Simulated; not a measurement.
# CrRuN3: what a guessed cell relaxes into

The task: take a trial cell of CrRuN3 to zero force and stress.

Computed with an electronic-structure code (DFT PBE, scalar-relativistic, plane waves, PAW, unless a step's input says otherwise).

## (1) Starting point

Symmetry: Pm-3m, No. 221, cubic system. The conventional cell has a = 3.871 Å, b = 3.871 Å, c = 3.871 Å, α = 90.00°, β = 90.00°, γ = 90.00°. Cr (site symmetry m-3m) is surrounded by 6 N at 1.94 Å. Around Ru (site symmetry m-3m) lie 12 N at 2.74 Å. Around N (site symmetry 4/mmm) lie 2 Cr at 1.94 Å and 4 Ru at 2.74 Å.

As a file:

```cif
data_structure
_symmetry_space_group_name_H-M 'Pm-3m'
_symmetry_Int_Tables_number 221
_cell_length_a 3.8710
_cell_length_b 3.8710
_cell_length_c 3.8710
_cell_angle_alpha 90.000
_cell_angle_beta 90.000
_cell_angle_gamma 90.000
_cell_volume 58.00
loop_
_atom_site_label
_atom_site_type_symbol
_atom_site_symmetry_multiplicity
_atom_site_Wyckoff_symbol
_atom_site_fract_x
_atom_site_fract_y
_atom_site_fract_z
_atom_site_occupancy
Cr1 Cr 1 b 0.50000 0.50000 0.50000 1
Ru1 Ru 1 a 0.00000 0.00000 0.00000 1
N1 N 3 c 0.50000 0.00000 0.50000 1
```

Recipe of the guess: species swapped into a database cell of CsCaBr3 (Pm-3m, No. 221), with Ru on the Cs sites, Cr on the Ca sites and N on the Br sites. The dimensions are guesses.

## (2) The guess as it stands, on a coarse mesh

Input file input.yaml:

```yaml
crystal:
  lattice:
    - [3.87097815, 0.0, 0.0]
    - [0.0, 3.87097815, 0.0]
    - [0.0, 0.0, 3.87097815]
  atoms:
    - { symbol: Cr, position: [0.5, 0.5, 0.5], spin: -3.0 }
    - { symbol: Ru, position: [0.0, 0.0, 0.0], spin: 1.0 }
    - { symbol: "N", position: [0.5, 0.0, 0.5] }
    - { symbol: "N", position: [0.0, 0.5, 0.5] }
    - { symbol: "N", position: [0.5, 0.5, 0.0] }
basis:
  ecutwfc: 420
kpoints:
  mp_grid: { grid: [4, 4, 4] }
hamiltonian:
  xc: pbe
scf:
  occupations: { method: gaussian, width: 0.1 }
  lower_state_search: "off"
output:
  forces: true
  stress: true
  eigenvalues: true
  populations: true
magnetization:
  spin_polarized: true
```

Run with:

```sh
$ dft run input.yaml --threads 1 --pin off --max-ram 2560MiB --backend cpu --events-out ev --progress --plain --runs-dir out
```

What it wrote, shortened:

```text
Warning: RAYON_NUM_THREADS=1 ignored (pool sized by the plan → 1); use --threads N
[...]
Pseudopotentials: kind: paw
Pseudopotential: Cr, paw, valence charge 14, recommended cutoff 420 eV (normal), Cr.paw
Pseudopotential: Ru, paw, valence charge 16, recommended cutoff 420 eV (normal), Ru.paw
Pseudopotential: N, paw, valence charge 5, recommended cutoff 420 eV (normal), N.paw
Functional definition: PBE
[...]
Crystal: 5 atoms, lattice volume = 58.005 Å³
Basis set: ecut = 420 eV, 1141 PW (Γ), exchange–correlation on 54×54×54 points (8 copies of the dense FFT grid, shifted against one another)
Bands: 30, of which v1, the nominal top of the filled ones, is band 23 counted from 1 (22 counted from 0)
Symmetry: 48 space group operations
Space group: Pm-3m (ITA 221), of the structure as read, at distance tolerance 3.9e-5 Å
Magnetic group: BNS 221.92 (UNI 1594), of the structure as read, at distance tolerance 3.9e-5 Å
k-points: 10 of 64
[...]
Starting moments: Σ|m| = 4 μB on 2 of 5 sites
[...]
SCF iter   1: F=—  HF=-10405.102151 eV  |F-HF|=—  |Δ(HF+E_count)|=         —  Δρ=1.21e-1 (↑1.12e-1 ↓1.21e-1)  dr2=5.30e1  dr2_m=1.16e0  M=-0.781 μB ∫|m|=3.529 μB  β_m=0.30  ethr=3.10e-3  ⟨swp⟩=4.5  Hψ=1991  notcnv=0
[...]
spin=Collinear: Kerker preconditioning applied to the charge; magnetization (m = ρ↑ − ρ↓) channel mixes plain (no charge-response kernel on spin).
[...]
SCF converged after 46 iterations
Magnetization: -1.9231 μB (21.5384 up, 23.4616 down)
Absolute magnetization: 3.7529 μB (∫|ρ↑−ρ↓|, with the PAW one-centre terms)
Spin contamination: 0.3620 ħ² per cell (⟨S²⟩ above its minimum at these occupations)
Per-site moments (μB) at R_I (Å): [(-0.6738071041827318, 0.7983892434375), (-1.8655253519315713, 1.129092896122107), (0.24963610823311652, 0.7983892434375), (0.24963610823311633, 0.7983892434375), (0.24963610823311622, 0.7983892434375)]
Free energy (F): -10402.175120 eV
[...]
E sigma→0 (E₀):  -10402.168703 eV
Entropy (-TS):   -0.012834 eV (-2.567 meV/atom)
Fermi energy:    11.747510 eV
[...]
--- Forces (eV/Å), atoms counted from 1 ---
  atom   1  Cr     0.00000000    -0.00000000    -0.00000000
  atom   2  Ru     0.00000000     0.00000000    -0.00000000
  atom   3  N      0.00000000     0.00000000     0.00000000
  atom   4  N      0.00000000    -0.00000000     0.00000000
  atom   5  N      0.00000000     0.00000000    -0.00000000
[...]
--- Stress (GPa, compression-positive) ---
      -23.566205      -0.000000       0.000000
        0.000000     -23.566205       0.000000
        0.000000       0.000000     -23.566205
  P = ⅓ Tr σ = -23.5662 GPa (-235.662 kbar)
--- Band table (eV; the first three rows and the last of 20) ---
[...]
--- Löwdin populations: 5 sites ---
  site symbol       q [e]    m [muB]
     0     Cr     13.1271    -0.8360
     1     Ru     15.1477    -2.0602
     2      N      5.5318     0.3302
     3      N      5.5318     0.3302
     4      N      5.5318     0.3302
  spilling = 0.002882 (of n_electrons = 45.000000)
```

Wall time 23 s (1 thread of AMD EPYC 7R43 (Zen 3), shared host); peak memory 0.44 GiB.

By site:

| atom | moment in the atom's sphere (μB) | Löwdin electrons |
| --- | --- | --- |
| Cr1 | -0.67 | 13.13 |
| Ru2 | -1.87 | 15.15 |
| N3 | 0.25 | 5.53 |
| N4 | 0.25 | 5.53 |
| N5 | 0.25 | 5.53 |

The probe gives pressure -23.6 GPa, largest force 0.00 eV/Å, gap on this mesh none (metal). A cheap, loose relaxation comes first.

## (3) A loose first relaxation

Changes to input.yaml since step 2:

```diff
@@ -27 +27,6 @@
   spin_polarized: true
+relax:
+  adjacent_minimum: "off"
+  f_tol: 0.04
+  max_steps: 70
+  cell: { stress_tol: 0.4 }
```

Run with:

```sh
$ dft run input.yaml --threads 1 --pin off --max-ram 2560MiB --backend cpu --events-out ev --progress --plain --runs-dir out
```

What it wrote:

```text
Warning: RAYON_NUM_THREADS=1 ignored (pool sized by the plan → 1); use --threads N
Engine: dft, x86_64-unknown-linux-gnu
Pseudopotentials: kind: paw
Pseudopotential: Cr, paw, valence charge 14, recommended cutoff 420 eV (normal), Cr.paw
Pseudopotential: Ru, paw, valence charge 16, recommended cutoff 420 eV (normal), Ru.paw
Pseudopotential: N, paw, valence charge 5, recommended cutoff 420 eV (normal), N.paw
Functional definition: PBE
  parameter kappa = 0.804
  parameter beta = 0.06672455060314922
  exchange = pbe_x(kappa = kappa, mu = beta*pi^2/3)
  correlation = pbe_c(beta = beta)
Crystal: 5 atoms, lattice volume = 58.005 Å³
Basis set: ecut = 420 eV, 1141 PW (Γ), exchange–correlation on 54×54×54 points (8 copies of the dense FFT grid, shifted against one another)
Bands: 30, of which v1, the nominal top of the filled ones, is band 23 counted from 1 (22 counted from 0)
Symmetry: 48 space group operations
Space group: Pm-3m (ITA 221), of the structure as read, at distance tolerance 3.9e-5 Å
Magnetic group: BNS 221.92 (UNI 1594), of the structure as read, at distance tolerance 3.9e-5 Å
k-points: 10 of 64
Non-local potential: Cr, projectors of the file, l = 0: 3, l = 1: 2, l = 2: 3, l = 3: 1
Non-local potential: Ru, projectors of the file, l = 0: 3, l = 1: 2, l = 2: 2, l = 3: 1
Non-local potential: N, projectors of the file, l = 0: 2, l = 1: 2, l = 2: 1
PAW form: soft (Blöchl's): semilocal exchange-correlation on the pseudo side does not see the compensation charge
PAW one-centre angular grid: Cr, 590 points (default); XC on 64 Gauss nodes
PAW one-centre angular grid: Ru, 590 points (default); XC on 64 Gauss nodes
PAW one-centre angular grid: N, 110 points (default); XC on 64 Gauss nodes
Initial density: superposition of atomic densities (chi_scale 0.1, normalization cell, long waves kept (reshape's long-wave potential 0.00 eV rms))
Starting moments: Σ|m| = 4 μB on 2 of 5 sites
Initial wavefunctions: pseudopotential atomic-orbital guess
Functional: x = pbe(κ = 0.804, μ = 0.2195149727645171), c = pbe(β = 0.06672455060314922)
SCF iter   1: F=—  HF=-10405.102151 eV  |F-HF|=—  |Δ(HF+E_count)|=         —  Δρ=1.21e-1 (↑1.12e-1 ↓1.21e-1)  dr2=5.30e1  dr2_m=1.16e0  M=-0.781 μB ∫|m|=3.529 μB  β_m=0.30  ethr=3.10e-3  ⟨swp⟩=4.5  Hψ=1991  notcnv=0
preconditioner: auto → Kerker (q_TF=auto, 2.615 Å⁻¹)  [metal: Δε(μ)=0.027 eV  Ē_g=7.729 eV  σ=0.100 eV  W_gap=0.15  n_scr=18 (ndim 8)  ℏωp=26.3 eV  f_vac=0.000  D(μ)=5.58/eV (n_scr^D=80)]
spin=Collinear: Kerker preconditioning applied to the charge; magnetization (m = ρ↑ − ρ↓) channel mixes plain (no charge-response kernel on spin).
SCF iter   2: F=—  HF=-10403.144057 eV  |F-HF|=—  |Δ(HF+E_count)|=    1.96e0  Δρ=1.52e-1 (↑6.83e-2 ↓1.52e-1)  dr2=2.44e1  dr2_m=3.29e0  M=-0.317 μB ∫|m|=1.902 μB  β_m=0.30  ethr=3.10e-3  ⟨swp⟩=2.7  Hψ=1355  notcnv=0  defer=20
preconditioner: auto → Resta (q_TF=auto, 2.615 Å⁻¹)  ε∞=14.1  [insulator: Δε(μ)=0.109 eV  Ē_g=7.259 eV  σ=0.100 eV  W_gap=0.56  n_scr=18 (ndim 8)  ℏωp=26.3 eV  f_vac=0.000  D(μ)=1.69/eV (n_scr^D=6)  ε∞_Penn≈14.1]
spin=Collinear: Resta preconditioning applied to the charge; magnetization (m = ρ↑ − ρ↓) channel mixes plain (no charge-response kernel on spin).
SCF iter   3: F=—  HF=-10401.882272 eV  |F-HF|=—  |Δ(HF+E_count)|=    1.26e0  Δρ=4.56e-2 (↑4.56e-2 ↓3.76e-2)  dr2=9.34e-1  dr2_m=6.38e-1  M=-0.667 μB ∫|m|=2.336 μB  β_m=0.30  ethr=3.10e-3  ⟨swp⟩=2.8  Hψ=1255  notcnv=0  defer=26
SCF iter   4: F=—  HF=-10401.900376 eV  |F-HF|=—  |Δ(HF+E_count)|=   1.81e-2  Δρ=5.15e-2 (↑2.82e-2 ↓5.15e-2)  dr2=6.23e-1  dr2_m=6.80e-1  M=-0.655 μB ∫|m|=1.934 μB  β_m=0.30  ethr=2.07e-3  ⟨swp⟩=2.0  Hψ=835  notcnv=0  defer=23
SCF iter   5: F=—  HF=-10401.971440 eV  |F-HF|=—  |Δ(HF+E_count)|=   7.11e-2  Δρ=4.04e-2 (↑4.04e-2 ↓1.43e-2)  dr2=2.30e0  dr2_m=1.19e-1  M=-0.700 μB ∫|m|=2.220 μB  β_m=1.00  ethr=1.38e-3  ⟨swp⟩=2.0  Hψ=1039  notcnv=0  defer=23
[... 61 lines left out ...]
SCF iter  64: F=-10402.175120 eV  HF=-10402.175120 eV  |F-HF|=7.09e-11  |Δ(HF+E_count)|=   8.53e-9  Δρ=7.30e-7 (↑7.30e-7 ↓7.03e-7)  dr2=2.27e-10  dr2_m=2.11e-10  M=-1.923 μB ∫|m|=3.753 μB  ethr=9.15e-11  ⟨swp⟩=1.8  Hψ=1721  notcnv=0
at 6 of the mixer's solves, the last at iteration 52, it left a direction of its history that read negative out of its fit and stepped the other way along it
SCF 1 converged in 64 iterations: F = -10402.175120 eV  dr2 = 2.27e-10
relax step   1: F+E_penalty+E_count = -10402.17511985 eV  Δ(F+E_penalty+E_count) = +0.000e0 eV  max|allowed force component| = 5.380e-29 eV/Å  Δτ_max = 0.0000 Å  P = -23.566 GPa  Ω = 58.005 Å³  (64 SCF iters, dr2 threshold 1.00e-7 eV, accepted)
[... 70 lines left out ...]
relax step   2: F+E_penalty+E_count = -10402.82873001 eV  Δ(F+E_penalty+E_count) = -6.536e-1 eV  max|allowed force component| = 5.548e-30 eV/Å  Δτ_max = 0.0000 Å  P = -9.384 GPa  Ω = 51.983 Å³  energy of the carried Pulay correction = +2.080e-2 eV  (59 SCF iters, dr2 threshold 5.00e-7 eV, accepted)
[... 54 lines left out ...]
relax step   5: F+E_penalty+E_count = -10402.88567527 eV  Δ(F+E_penalty+E_count) = +1.522e-2 eV  max|allowed force component| = 5.064e-29 eV/Å  Δτ_max = 0.0000 Å  P = -0.168 GPa  Ω = 49.815 Å³  stress off target by 1.68e-1 GPa  SCF on the basis re-selected at this cell (its energy is not comparable with the rows above)  (7 SCF iters)
[... 1 line left out ...]
SCF converged after 7 iterations
Magnetization: -0.6451 μB (22.1775 up, 22.8225 down)
Absolute magnetization: 1.3079 μB (∫|ρ↑−ρ↓|, with the PAW one-centre terms)
Spin contamination: 0.0446 ħ² per cell (⟨S²⟩ above its minimum at these occupations)
Per-site moments (μB) at R_I (Å): [(-0.30063687556331287, 0.7588922300692603), (-0.5577487930857238, 1.0732356841435111), (0.08821849256804108, 0.7588922300692603), (0.0882184925680413, 0.7588922300692603), (0.08821849256804126, 0.7588922300692603)]
Free energy (F): -10402.885675 eV
Harris-Foulkes:  -10402.885675 eV  (|F-HF|=2.83e-9)
Internal energy: -10402.877841 eV  (E = F + TS)
E sigma→0 (E₀):  -10402.881758 eV
Entropy (-TS):   -0.007834 eV (-1.567 meV/atom)
Fermi energy:    14.471810 eV
--- Per-component energies (eV) ---
  E_band       = -322.397655
  E_kinetic    = 1234.259088
  E_local      = -3503.725987  (includes V_loc(G=0)·N_el)
  E_nonlocal   = 563.414394
  E_hartree    = 1267.484813
  E_xc         = -504.895877
  E_vxc        = -639.076962  (∫ρ·V_xc dr)
  E_paw        = -5033.627979  (= ΣΔE_a)
  E_vpaw       = -512.236189  (= ΣTr[D̂ρ^β])
  E_aug_tail   = 0.000340  (compensation charges beyond the density's cutoff)
  E_ewald      = -4425.786635
  E_smearing   = -0.007834  (= −TS)
  E_closure    = -0.000000  (closes the sum)
  Σ components = -10402.885675   (vs F -10402.885675, Δ=0.00e0)
--- Forces (eV/Å), atoms counted from 1 ---
  atom   1  Cr     0.00000000    -0.00000000    -0.00000000
  atom   2  Ru    -0.00000000     0.00000000    -0.00000000
  atom   3  N      0.00000000    -0.00000000     0.00000000
  atom   4  N      0.00000000     0.00000000    -0.00000000
  atom   5  N     -0.00000000     0.00000000     0.00000000
  max |Σ_I F_I| component: 4.13e-29 eV/Å
--- Stress (GPa, compression-positive) ---
       -0.167705      -0.000000       0.000000
       -0.000000      -0.167705       0.000000
        0.000000       0.000000      -0.167705
  P = ⅓ Tr σ = -0.1677 GPa (-1.677 kbar)
--- Band table (eV; the first three rows and the last of 20) ---
[... 4 lines left out ...]
--- Relaxed structure (4 steps of the walk, 4 accepted, 1 SCFs on fresh bases) ---
  F+E_penalty+E_count = -10402.88567527 eV   max|allowed force component| = 5.064e-29 eV/Å   (the final SCF, on the basis selected at the relaxed cell)
  cell:  # Å, volume = 49.8148 Å³
    - [3.679477479123687, -9.30866139787164e-34, 1.2839532962581572e-34]
    - [-2.728400754548584e-33, 3.679477479123687, 0.0]
    - [-3.851859888774472e-34, 0.0, 3.679477479123687]
  atoms:
    - { symbol: Cr, position: [0.49999999999999994, 0.49999999999999994, 0.49999999999999994] }
    - { symbol: Ru, position: [9.536002487697212e-36, 6.219132056501988e-37, -3.42052263138403e-36] }
    - { symbol: N, position: [0.49999999999999994, 6.219132057209258e-37, 0.49999999999999994] }
    - { symbol: N, position: [-7.048349664707406e-36, 0.49999999999999994, 0.49999999999999994] }
    - { symbol: N, position: [0.49999999999999994, 0.49999999999999994, 1.762087416165241e-36] }
--- Löwdin populations: 5 sites ---
  site symbol       q [e]    m [muB]
     0     Cr     13.1798    -0.3860
     1     Ru     15.2005    -0.6275
     2      N      5.5003     0.1235
     3      N      5.5003     0.1235
     4      N      5.5003     0.1235
  spilling = 0.002639 (of n_electrons = 45.000000)
```

It took 30 s on 1 thread of AMD EPYC 7R43 (Zen 3), shared host; peak memory 0.39 GiB.

The steps of the relaxation:

```csv
step,energy from step 1 (eV/cell),largest force component (eV/Å),pressure (GPa),volume (Å³)
1,0.0000,0.0000,-23.57,58.00
2,-0.6536,0.0000,-9.38,51.98
3,-0.7058,0.0000,6.55,48.65
4,-0.7258,0.0000,0.30,49.81
5,-0.7106,0.0000,-0.17,49.81
```

Step 1 is the start. Step 5 repeats the geometry before it on a plane-wave basis chosen anew for that cell, so its energy need not be comparable with the rows above.

|  | before | after | change |
| --- | --- | --- | --- |
| a (Å) | 3.871 | 3.679 | -4.9 % |
| b (Å) | 3.871 | 3.679 | -4.9 % |
| c (Å) | 3.871 | 3.679 | -4.9 % |
| volume (Å³/atom) | 11.60 | 9.96 | -14.1 % |
| shortest distance (Å) | 1.935 | 1.840 | -4.9 % |
| space group (0.01 Å) | Pm-3m | Pm-3m | same |

The run keeps the 48 symmetry operations of the start, so it could not have lowered the symmetry.

By site:

| atom | moment in the atom's sphere (μB) | Löwdin electrons |
| --- | --- | --- |
| Cr1 | -0.30 | 13.18 |
| Ru2 | -0.56 | 15.20 |
| N3 | 0.09 | 5.50 |
| N4 | 0.09 | 5.50 |
| N5 | 0.09 | 5.50 |

(Continued in part 2 of 2.)
